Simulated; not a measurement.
# InH− (doublet): from Hartree-Fock to the top rungs at distance In1–H2 = 1.894 Å, def2-SVPD

How much of the correlation energy of InH− (doublet) does each wave-function method recover here?

Computed with an electronic-structure code, Gaussian basis. Level: def2-SVPD, core rule «outside noble gas», up to 9 orbitals frozen.

Plan: UHF; CCSD(T) on ROHF; CCSD(T) on UHF; BCCD(T) on ROHF; CISD; CCSDT(Q) on ROHF; CCSDT(Q) on UHF; CASSCF and MRCISD+Q, 3 electrons in 3 orbitals; CASSCF and NEVPT2, 3 electrons in 3 orbitals; CASSCF and MRCISD+Q, 5 electrons in 5 orbitals; CASSCF and NEVPT2, 5 electrons in 5 orbitals; Full CI.

18 further runs of the same task are left out: 1 for a known fault of the program, 12 that didn't finish, 5 set aside as unsound or not needed.

**1. The geometry**

The geometry derives from a PBE0/def2-TZVPD stationary point (not a proven minimum). One bond is set to the value named and the two fragments are kept rigid. No spin-orbit coupling is included. Elements past krypton take def2 core potentials.

2 atoms, charge -1, spin multiplicity 2.

Atoms are counted from 1 here; the program's logs count them from 0.

Bond lengths: In1–H2 1.894 Å.

In the tables R marks a restricted open-shell determinant and U an unrestricted one; 'pair' is the active space of 3 electrons in 3 orbitals; 'valence' is the active space of 5 electrons in 5 orbitals; energies count from the table's Hartree-Fock row.

**2. UHF**

Input file in.yaml:

```yaml
crystal:
  periodic: [false, false, false]
  atoms:
    - {symbol: In, position_ang: [0.000000, 0.000000, 0.000000]}
    - {symbol: H, position_ang: [0.000000, 0.000000, 1.893800]}
basis:
  gaussian: {orbitals: def2-SVPD}
total_charge: -1
magnetization: {spin_polarized: true, initial_magnetization: 1}
hamiltonian: {xc: hf}
output: {orbitals: {seedname: orbitals}}
```

Command:

```sh
> dft run in.yaml --threads 1 --pin off --events-out ev --progress --plain --max-ram 2393MiB
```

Standard output:

```text
Functional definition: HF
  name "HF"
  cite "Fock, Z. Phys. 61, 126 (1930) doi:10.1007/BF01340294"
  parent pbe
  exchange = exact_x
  correlation = 0
505 factors; integrals over basis functions are off by at most 2.4e-4 eV
mean field evaluation 1: about -5163.1884 eV, gradient 6.2e0 eV
mean field evaluation 2: about -5163.1931 eV, gradient 6.2e0 eV
mean field evaluation 4: about -5163.6522 eV, gradient 9.1e-1 eV
mean field evaluation 8: about -5163.6780 eV, gradient 5.6e-2 eV
mean field evaluation 16: about -5163.6782 eV, gradient 2.7e-6 eV
mean field evaluation 32: about -5162.1018 eV, gradient 5.1e0 eV
mean field evaluation 64: about -5163.3847 eV, gradient 1.3e0 eV
mean field evaluation 96: about -5155.0803 eV, gradient 9.6e-2 eV
mean field -5163.67821936 eV, -189.7616744945 hartree, gradient 2.7e-6 eV, S^2 0.771564; 1 other end points of the search recorded, 0 dependent functions left out
reference -5163.67821936 eV, -189.7616744945 hartree; 12, 11 occupied and 28, 29 virtual orbitals, 505 factors
Total energy: -5163.67821936 eV, -189.7616744945 hartree
```

Run time: 0.6 s. Hardware: 1 thread of Arm Neoverse V2, shared host.

From the report: ⟨S²⟩ of the determinant 0.772 (pure doublet: 0.75).

**3. CCSD(T) on ROHF**

Input file in.yaml:

```yaml
crystal:
  periodic: [false, false, false]
  atoms:
    - {symbol: In, position_ang: [0.000000, 0.000000, 0.000000]}
    - {symbol: H, position_ang: [0.000000, 0.000000, 1.893800]}
basis:
  gaussian: {orbitals: def2-SVPD}
total_charge: -1
magnetization: {spin_polarized: false, initial_magnetization: 1}
correlation: {method: ccsd_t, electrons: outside_noble_gas}
output: {forces: true}
```

The command is unchanged.

Standard output:

```text
Functional definition: HF
  name "HF"
  cite "Fock, Z. Phys. 61, 126 (1930) doi:10.1007/BF01340294"
  parent pbe
  exchange = exact_x
  correlation = 0
505 factors; integrals over basis functions are off by at most 2.4e-4 eV
mean field evaluation 1: about -5163.1930 eV, gradient 8.1e0 eV
mean field evaluation 2: about -5163.1986 eV, gradient 8.1e0 eV
mean field evaluation 4: about -5163.5839 eV, gradient 8.0e-1 eV
mean field evaluation 8: about -5163.5929 eV, gradient 2.0e-1 eV
mean field evaluation 16: about -5163.5432 eV, gradient 3.2e0 eV
mean field evaluation 32: about -5163.5688 eV, gradient 5.5e-1 eV
mean field evaluation 64: about -5163.5904 eV, gradient 4.2e-1 eV
mean field evaluation 96: about -5161.2456 eV, gradient 1.2e0 eV
mean field evaluation 128: about -5160.8243 eV, gradient 1.0e0 eV
mean field evaluation 160: about -5160.6635 eV, gradient 1.9e-2 eV
mean field evaluation 192: about -5160.5586 eV, gradient 3.5e-4 eV
mean field -5163.59356061 eV, -189.7585633428 hartree, gradient 1.3e-6 eV, S^2 0.750000; 11 other end points of the search recorded, 0 dependent functions left out
mean field evaluation 224: about -5163.6522 eV, gradient 9.1e-1 eV
mean field evaluation 256: about -5163.6766 eV, gradient 2.8e-1 eV
determinant -5163.59356061 eV, -189.7585633428 hartree, with singles and doubles -5165.71251241 eV, -189.8364333855 hartree
determinant -5162.39886371 eV, -189.7146590418 hartree, with singles and doubles -5164.43087510 eV, -189.7893340830 hartree
determinant -5161.15306973 eV, -189.6688769572 hartree, with singles and doubles -5163.27055225 eV, -189.7466930049 hartree
determinant -5160.69484285 eV, -189.6520374300 hartree, with singles and doubles -5163.08344560 eV, -189.7398169621 hartree
determinant -5160.66350840 eV, -189.6508859104 hartree, with singles and doubles -5162.82063612 eV, -189.7301588920 hartree
determinant -5160.55858656 eV, -189.6470301039 hartree, with singles and doubles -5162.61430368 eV, -189.7225763147 hartree
9 core orbitals not correlated: weight in the atoms' cores, before any rotation towards them, 0.998 or more for the frozen orbitals, at most 0.002 for the correlated occupied ones
reference -5163.59356061 eV, -189.7585633428 hartree; 3, 2 occupied and 28, 29 virtual orbitals, 505 factors
second order -1.52284489 eV of doubles, -0.04235295 eV of singles
cycle   1  -2.09734787 eV  change   -6.0e-2 eV  update   1.5e-2
cycle   2  -2.09865085 eV  change   -1.3e-3 eV  update   5.5e-3
cycle   3  -2.10040281 eV  change   -1.8e-3 eV  update   2.0e-3
cycle   4  -2.10095374 eV  change   -5.5e-4 eV  update   6.7e-4
cycle   5  -2.10102512 eV  change   -7.1e-5 eV  update   2.6e-4
cycle   6  -2.10106019 eV  change   -3.5e-5 eV  update   9.0e-5
cycle   7  -2.10107273 eV  change   -1.3e-5 eV  update   3.3e-5
cycle   8  -2.10106943 eV  change    3.3e-6 eV  update   1.3e-5
cycle   9  -2.10106702 eV  change    2.4e-6 eV  update   4.7e-6
cycle  10  -2.10106729 eV  change   -2.7e-7 eV  update   1.4e-6
cycle  11  -2.10106755 eV  change   -2.6e-7 eV  update   4.4e-7
perturbative correction -0.04876407 eV, -0.0017920467 hartree
the calculation of the forces begins
Total energy: -5165.74339223 eV, -189.8375681978 hartree
Atom 0 at     0.000000     0.000000     0.000000 Å, force    -0.000000     0.000000    -0.234657 eV/Å
Atom 1 at     0.000000     0.000000     1.893800 Å, force     0.000000     0.000000     0.234657 eV/Å
Dipole moment:     0.000000     0.000000    -0.184158 e Å
```

It took 2.2 s on 1 thread of Arm Neoverse V2, shared host.

From the report: correlation -2.1498 eV; T1 0.024; largest double amplitude 0.08.

**4. CCSD(T) on UHF**

in.yaml, as its differences from that of step 3:

```diff
@@ -8,3 +8,3 @@
 total_charge: -1
-magnetization: {spin_polarized: false, initial_magnetization: 1}
+magnetization: {spin_polarized: true, initial_magnetization: 1}
 correlation: {method: ccsd_t, electrons: outside_noble_gas}
```

The command is unchanged.

Standard output:

```text
Functional definition: HF
  name "HF"
  cite "Fock, Z. Phys. 61, 126 (1930) doi:10.1007/BF01340294"
  parent pbe
  exchange = exact_x
  correlation = 0
505 factors; integrals over basis functions are off by at most 2.4e-4 eV
mean field evaluation 1: about -5163.1884 eV, gradient 6.2e0 eV
mean field evaluation 2: about -5163.1931 eV, gradient 6.2e0 eV
mean field evaluation 4: about -5163.6522 eV, gradient 9.1e-1 eV
mean field evaluation 8: about -5163.6780 eV, gradient 5.6e-2 eV
mean field evaluation 16: about -5163.6446 eV, gradient 9.1e-1 eV
mean field evaluation 32: about -5163.3401 eV, gradient 3.6e0 eV
mean field evaluation 64: about -5159.2080 eV, gradient 8.4e0 eV
mean field evaluation 96: about -5162.4022 eV, gradient 3.0e-3 eV
mean field evaluation 128: about -5161.8736 eV, gradient 2.8e-3 eV
mean field evaluation 160: about -5161.1783 eV, gradient 3.3e-2 eV
mean field evaluation 192: about -5161.0174 eV, gradient 3.9e-2 eV
mean field evaluation 224: about -5160.6965 eV, gradient 1.4e0 eV
mean field evaluation 256: about -5158.8922 eV, gradient 1.0e1 eV
mean field -5163.67821936 eV, -189.7616744945 hartree, gradient 3.0e-6 eV, S^2 0.771564; 10 other end points of the search recorded, 0 dependent functions left out
determinant -5163.67821936 eV, -189.7616744945 hartree, with singles and doubles -5165.71844728 eV, -189.8366514877 hartree
determinant -5162.40221617 eV, -189.7147822424 hartree, with singles and doubles -5164.44719463 eV, -189.7899338146 hartree
determinant -5161.87355963 eV, -189.6953544729 hartree, with singles and doubles -5163.77001794 eV, -189.7650480303 hartree
determinant -5161.86679968 eV, -189.6951060491 hartree, with singles and doubles -5163.64688910 eV, -189.7605231288 hartree
determinant -5161.17848047 eV, -189.6698107850 hartree, with singles and doubles -5163.27070324 eV, -189.7466985533 hartree
determinant -5161.01752998 eV, -189.6638959635 hartree, with singles and doubles -5163.07750521 eV, -189.7395986568 hartree
determinant -5160.81906268 eV, -189.6566024246 hartree, with singles and doubles -5162.44170770 eV, -189.7162335294 hartree
9 core orbitals not correlated: weight in the atoms' cores, before any rotation towards them, 0.998 or more for the frozen orbitals, at most 0.002 for the correlated occupied ones
reference -5163.67821936 eV, -189.7616744945 hartree; 3, 2 occupied and 28, 29 virtual orbitals, 505 factors
second order -1.47484934 eV of doubles, -0.00000000 eV of singles
cycle   1  -2.01933889 eV  change   -5.5e-2 eV  update   1.6e-2
cycle   2  -2.01994117 eV  change   -6.0e-4 eV  update   6.1e-3
cycle   3  -2.02183703 eV  change   -1.9e-3 eV  update   2.3e-3
cycle   4  -2.02251401 eV  change   -6.8e-4 eV  update   7.1e-4
cycle   5  -2.02264783 eV  change   -1.3e-4 eV  update   2.4e-4
cycle   6  -2.02270062 eV  change   -5.3e-5 eV  update   7.3e-5
cycle   7  -2.02270783 eV  change   -7.2e-6 eV  update   2.3e-5
cycle   8  -2.02270492 eV  change    2.9e-6 eV  update   8.3e-6
cycle   9  -2.02270335 eV  change    1.6e-6 eV  update   2.9e-6
cycle  10  -2.02270334 eV  change    1.3e-8 eV  update   1.1e-6
cycle  11  -2.02270339 eV  change   -4.7e-8 eV  update   4.1e-7
cycle  12  -2.02270334 eV  change    4.6e-8 eV  update   1.6e-7
cycle  13  -2.02270333 eV  change    6.9e-9 eV  update   6.9e-8
perturbative correction -0.04629142 eV, -0.0017011784 hartree
the calculation of the forces begins
Total energy: -5165.74721411 eV, -189.8377086494 hartree
Atom 0 at     0.000000     0.000000     0.000000 Å, force    -0.000000     0.000000    -0.234590 eV/Å
Atom 1 at     0.000000     0.000000     1.893800 Å, force     0.000000    -0.000000     0.234590 eV/Å
Dipole moment:     0.000000     0.000000    -0.184089 e Å
```

Run time: 2.5 s. Hardware: 1 thread of Arm Neoverse V2, shared host.

From the report: ⟨S²⟩ of the determinant 0.772 (pure doublet: 0.75); correlation -2.0690 eV; T1 0.021; largest double amplitude 0.08.

**5. BCCD(T) on ROHF**

Input file in.yaml:

```yaml
crystal:
  periodic: [false, false, false]
  atoms:
    - {symbol: In, position_ang: [0.000000, 0.000000, 0.000000]}
    - {symbol: H, position_ang: [0.000000, 0.000000, 1.893800]}
basis:
  gaussian: {orbitals: def2-SVPD}
total_charge: -1
magnetization: {spin_polarized: false, initial_magnetization: 1}
correlation: {method: bccd_t, electrons: outside_noble_gas}
```

The command is unchanged.

Standard output:

```text
Functional definition: HF
  name "HF"
  cite "Fock, Z. Phys. 61, 126 (1930) doi:10.1007/BF01340294"
  parent pbe
  exchange = exact_x
  correlation = 0
505 factors; integrals over basis functions are off by at most 2.4e-4 eV
mean field evaluation 1: about -5163.1930 eV, gradient 8.1e0 eV
mean field evaluation 2: about -5163.1986 eV, gradient 8.1e0 eV
mean field evaluation 4: about -5163.5839 eV, gradient 8.0e-1 eV
mean field evaluation 8: about -5163.5929 eV, gradient 2.0e-1 eV
mean field evaluation 16: about -5163.5432 eV, gradient 3.2e0 eV
mean field evaluation 32: about -5163.5688 eV, gradient 5.5e-1 eV
mean field evaluation 64: about -5163.5904 eV, gradient 4.2e-1 eV
mean field evaluation 96: about -5161.2456 eV, gradient 1.2e0 eV
mean field evaluation 128: about -5160.8243 eV, gradient 1.0e0 eV
mean field evaluation 160: about -5160.6635 eV, gradient 1.9e-2 eV
mean field evaluation 192: about -5160.5586 eV, gradient 3.5e-4 eV
mean field -5163.59356061 eV, -189.7585633428 hartree, gradient 1.3e-6 eV, S^2 0.750000; 11 other end points of the search recorded, 0 dependent functions left out
mean field evaluation 224: about -5163.6522 eV, gradient 9.1e-1 eV
mean field evaluation 256: about -5163.6766 eV, gradient 2.8e-1 eV
determinant -5163.59356061 eV, -189.7585633428 hartree, with singles and doubles -5165.71251241 eV, -189.8364333855 hartree
determinant -5162.39886371 eV, -189.7146590418 hartree, with singles and doubles -5164.43087510 eV, -189.7893340830 hartree
determinant -5161.15306973 eV, -189.6688769572 hartree, with singles and doubles -5163.27055225 eV, -189.7466930049 hartree
determinant -5160.69484285 eV, -189.6520374300 hartree, with singles and doubles -5163.08344560 eV, -189.7398169621 hartree
determinant -5160.66350840 eV, -189.6508859104 hartree, with singles and doubles -5162.82063612 eV, -189.7301588920 hartree
determinant -5160.55858656 eV, -189.6470301039 hartree, with singles and doubles -5162.61430368 eV, -189.7225763147 hartree
9 core orbitals not correlated: weight in the atoms' cores, before any rotation towards them, 0.998 or more for the frozen orbitals, at most 0.002 for the correlated occupied ones
reference -5163.59356061 eV, -189.7585633428 hartree; 3, 2 occupied and 28, 29 virtual orbitals, 505 factors
second order -1.52284489 eV of doubles, -0.04235295 eV of singles
cycle   1  -2.09904693 eV  change   -6.2e-2 eV  update   1.5e-2
cycle   2  -2.09909900 eV  change   -5.2e-5 eV  update   5.6e-3
cycle   3  -2.10006238 eV  change   -9.6e-4 eV  update   2.0e-3
cycle   4  -2.10053978 eV  change   -4.8e-4 eV  update   7.0e-4
cycle   5  -2.10057159 eV  change   -3.2e-5 eV  update   2.6e-4
cycle   6  -2.10059968 eV  change   -2.8e-5 eV  update   8.6e-5
cycle   7  -2.10061206 eV  change   -1.2e-5 eV  update   3.3e-5
cycle   8  -2.10061076 eV  change    1.3e-6 eV  update   1.3e-5
cycle   9  -2.10060881 eV  change    1.9e-6 eV  update   4.9e-6
perturbative correction -0.04907206 eV, -0.0018033650 hartree
Total energy: -5165.74324148 eV, -189.8375626578 hartree
```

Wall time 1.8 s (1 thread of Arm Neoverse V2, shared host).

From the report: correlation -2.1497 eV; largest double amplitude 0.07.

**6. CISD**

in.yaml, as its differences from that of step 5:

```diff
@@ -9,2 +9,2 @@
 magnetization: {spin_polarized: false, initial_magnetization: 1}
-correlation: {method: bccd_t, electrons: outside_noble_gas}
+correlation: {active_space: {ras: {orbitals: [2, 1, 28], electrons: 5, max_holes: 2, max_particles: 2}, fixed_orbitals: true}}
```

The command is unchanged.

Standard output:

```text
Functional definition: HF
  name "HF"
  cite "Fock, Z. Phys. 61, 126 (1930) doi:10.1007/BF01340294"
  parent pbe
  exchange = exact_x
  correlation = 0
505 factors; integrals over basis functions are off by at most 2.4e-4 eV
mean field evaluation 1: about -5163.1930 eV, gradient 8.1e0 eV
mean field evaluation 2: about -5163.1986 eV, gradient 8.1e0 eV
mean field evaluation 4: about -5163.5839 eV, gradient 8.0e-1 eV
mean field evaluation 8: about -5163.5929 eV, gradient 2.0e-1 eV
mean field evaluation 16: about -5163.4479 eV, gradient 2.7e0 eV
mean field evaluation 32: about -5163.5688 eV, gradient 5.5e-1 eV
mean field -5163.59356061 eV, -189.7585633428 hartree, gradient 1.3e-6 eV, S^2 0.750000; 6 other end points of the search recorded, 0 dependent functions left out
reference -5163.59356061 eV, -189.7585633428 hartree; 12, 11 occupied and 28, 29 virtual orbitals, 505 factors
state -5165.62509590 eV, -189.8332208879 hartree
Total energy: -5165.62509590 eV, -189.8332208879 hartree
```

Run time: 0.81 s. Hardware: 1 thread of Arm Neoverse V2, shared host.

From the report: 2,647 determinants.

**7. CCSDT(Q) on ROHF**

in.yaml, as its differences from that of step 6:

```diff
@@ -9,2 +9,2 @@
 magnetization: {spin_polarized: false, initial_magnetization: 1}
-correlation: {active_space: {ras: {orbitals: [2, 1, 28], electrons: 5, max_holes: 2, max_particles: 2}, fixed_orbitals: true}}
+correlation: {method: ccsdt_q, electrons: outside_noble_gas}
```

The command is unchanged.

Standard output:

```text
Functional definition: HF
  name "HF"
  cite "Fock, Z. Phys. 61, 126 (1930) doi:10.1007/BF01340294"
  parent pbe
  exchange = exact_x
  correlation = 0
850 factors; integrals over basis functions are off by at most 9.3e-8 eV
mean field evaluation 1: about -5163.1926 eV, gradient 8.1e0 eV
mean field evaluation 2: about -5163.1990 eV, gradient 8.1e0 eV
mean field evaluation 4: about -5163.5840 eV, gradient 8.0e-1 eV
mean field evaluation 8: about -5163.5929 eV, gradient 2.0e-1 eV
mean field evaluation 16: about -5163.5427 eV, gradient 3.2e0 eV
mean field evaluation 32: about -5163.5684 eV, gradient 5.4e-1 eV
mean field evaluation 64: about -5163.5904 eV, gradient 4.2e-1 eV
mean field evaluation 96: about -5161.2575 eV, gradient 1.3e0 eV
mean field evaluation 128: about -5160.7267 eV, gradient 7.9e-1 eV
mean field evaluation 160: about -5160.6635 eV, gradient 1.9e-2 eV
mean field evaluation 192: about -5160.5586 eV, gradient 6.6e-4 eV
mean field evaluation 224: about -5160.5586 eV, gradient 6.8e-4 eV
mean field -5163.59357964 eV, -189.7585640423 hartree, gradient 1.5e-6 eV, S^2 0.750000; 11 other end points of the search recorded, 0 dependent functions left out
mean field evaluation 256: about -5163.6722 eV, gradient 5.1e-1 eV
determinant -5163.59357964 eV, -189.7585640423 hartree, with singles and doubles -5165.71254117 eV, -189.8364344424 hartree
determinant -5162.39888402 eV, -189.7146597881 hartree, with singles and doubles -5164.43089641 eV, -189.7893348659 hartree
determinant -5161.15309023 eV, -189.6688777109 hartree, with singles and doubles -5163.27057555 eV, -189.7466938611 hartree
determinant -5160.69486109 eV, -189.6520381005 hartree, with singles and doubles -5163.08346792 eV, -189.7398177825 hartree
determinant -5160.66352627 eV, -189.6508865671 hartree, with singles and doubles -5162.82055541 eV, -189.7301559259 hartree
determinant -5160.55860515 eV, -189.6470307871 hartree, with singles and doubles -5162.61433490 eV, -189.7225774620 hartree
9 core orbitals not correlated: weight in the atoms' cores, before any rotation towards them, 0.998 or more for the frozen orbitals, at most 0.002 for the correlated occupied ones
reference -5163.59357964 eV, -189.7585640423 hartree; 3, 2 occupied and 28, 29 virtual orbitals, 850 factors
second order -1.52285851 eV of doubles, -0.04235303 eV of singles
cycle   1  -1.93257348 eV  change   -3.7e-1 eV  update   6.8e-2
cycle   2  -2.14897283 eV  change   -2.2e-1 eV  update   3.1e-2
cycle   3  -2.16215864 eV  change   -1.3e-2 eV  update   9.0e-3
cycle   4  -2.16696682 eV  change   -4.8e-3 eV  update   4.0e-3
cycle   5  -2.16617142 eV  change    8.0e-4 eV  update   1.4e-3
cycle   6  -2.16543695 eV  change    7.3e-4 eV  update   6.4e-4
cycle   7  -2.16578344 eV  change   -3.5e-4 eV  update   3.0e-4
cycle   8  -2.16592740 eV  change   -1.4e-4 eV  update   1.3e-4
cycle   9  -2.16583730 eV  change    9.0e-5 eV  update   4.9e-5
cycle  10  -2.16583585 eV  change    1.5e-6 eV  update   2.1e-5
cycle  11  -2.16584403 eV  change   -8.2e-6 eV  update   1.0e-5
cycle  12  -2.16584591 eV  change   -1.9e-6 eV  update   4.1e-6
cycle  13  -2.16584336 eV  change    2.5e-6 eV  update   1.8e-6
cycle  14  -2.16584264 eV  change    7.2e-7 eV  update   5.9e-7
cycle  15  -2.16584275 eV  change   -1.1e-7 eV  update   2.7e-7
perturbative correction -0.00141953 eV, -0.0000521668 hartree
Total energy: -5165.76084192 eV, -189.8382094620 hartree
```

Run time: 4.6 s. Hardware: 1 thread of Arm Neoverse V2, shared host.

From the report: correlation -2.1673 eV; T1 0.024; largest double amplitude 0.08.

(Part 1 of 2 ends here.)
